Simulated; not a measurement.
# TlNi2S2: a trial structure relaxed

Aim: relax TlNi2S2 from this start, structure reported for this formula (I4/mmm, No. 139), and see where it ends.

Computed with an electronic-structure code (DFT PBE, scalar-relativistic, plane waves, PAW, unless a step's input says otherwise).

## (1) The starting structure

It takes space group I4/mmm (No. 139, tetragonal). The conventional cell has a = 3.792 Å, b = 3.792 Å, c = 12.770 Å, α = 90.00°, β = 90.00°, γ = 90.00°. Tl (site symmetry 4/mmm) has 8 S at 3.22 Å in its first shell of neighbours. Ni (site symmetry -4m2) is surrounded by 4 S at 2.36 Å and 4 Ni at 2.68 Å. Around S (site symmetry 4mm) lie 4 Ni at 2.36 Å and 4 Tl at 3.22 Å.

Structure file:

```
CELL_PARAMETERS angstrom
-1.89600 1.89600 6.38500
1.89600 -1.89600 6.38500
1.89600 1.89600 -6.38500
ATOMIC_POSITIONS crystal
Tl 0.00000 0.00000 0.00000
Ni 0.75000 0.25000 0.50000
Ni 0.25000 0.75000 0.50000
S 0.36000 0.36000 0.00000
S 0.64000 0.64000 0.00000
```

## (2) Probe: one point at the start

The input, input.yaml:

```yaml
crystal:
  lattice:
    - [-1.896, 1.896, 6.385]
    - [1.896, -1.896, 6.385]
    - [1.896, 1.896, -6.385]
  atoms:
    - { symbol: Tl, position: [0.0, 0.0, 0.0] }
    - { symbol: Ni, position: [0.75, 0.25, 0.5], spin: 2.0 }
    - { symbol: Ni, position: [0.25, 0.75, 0.5], spin: 2.0 }
    - { symbol: S, position: [0.36, 0.36, 0.0] }
    - { symbol: S, position: [0.64, 0.64, 0.0] }
basis:
  ecutwfc: 420
kpoints:
  mp_grid: { grid: [6, 6, 6] }
hamiltonian:
  xc: pbe
scf:
  occupations: { method: gaussian, width: 0.1 }
  lower_state_search: "off"
output:
  forces: true
  stress: true
  eigenvalues: true
  populations: true
magnetization:
  spin_polarized: true
```

Command:

```console
$ dft run input.yaml --threads 1 --pin off --max-ram 2560MiB --backend cpu --events-out ev --progress --plain --runs-dir out
```

Output, shortened:

```text
[...]
SCF converged after 43 iterations
Stability not told: the SCF's own minimisation came to no verdict on its close; the lowest value that the minimisation read is 4.6e-2 (residual 8.7e-4): no lower mode is shown, and none is ruled out
Magnetization: 0.0000 μB (30.5000 up, 30.5000 down)
Absolute magnetization: 0.0000 μB (∫|ρ↑−ρ↓|, with the PAW one-centre terms)
Spin contamination: 0.0000 ħ² per cell (⟨S²⟩ above its minimum at these occupations)
[...]
  atom   2  Ni     0.00000000     0.00000000     0.00000000
  atom   3  Ni     0.00000000    -0.00000000     0.00000000
  atom   4  S      0.00000000    -0.00000000    -1.79763023
  atom   5  S      0.00000000    -0.00000000     1.79763023
[...]
--- Stress (GPa, compression-positive) ---
       -4.299047       0.000000       0.000000
        0.000000      -4.299047       0.000000
        0.000000       0.000000      -5.413991
  P = ⅓ Tr σ = -4.6707 GPa (-46.707 kbar)
--- Band table (eV; the first three rows and the last of 60) ---
[...]
--- Löwdin populations: 5 sites ---
  site symbol       q [e]    m [muB]
     0     Tl     12.9635    -0.0000
     1     Ni     17.4272     0.0000
     2     Ni     17.4272     0.0000
     3      S      6.3288     0.0000
     4      S      6.3288     0.0000
  spilling = 0.008598 (of n_electrons = 61.000000)
```

Wall time 3.7 min (1 thread of Arm Neoverse V1, shared host); peak memory 0.75 GiB.

Per atom:

```tsv
atom	Löwdin electrons
Tl1	12.96
Ni2	17.43
Ni3	17.43
S4	6.33
S5	6.33
```

The Löwdin counts miss 0.52 of the 61 electrons, which the atomic orbitals do not span, so they are no charges.

The probe gives pressure -4.7 GPa, largest force 1.80 eV/Å, gap on this mesh none (metal). Stress or forces are large, so a loose relaxation on a coarse mesh comes first.

(Continued in part 2 of 3.)
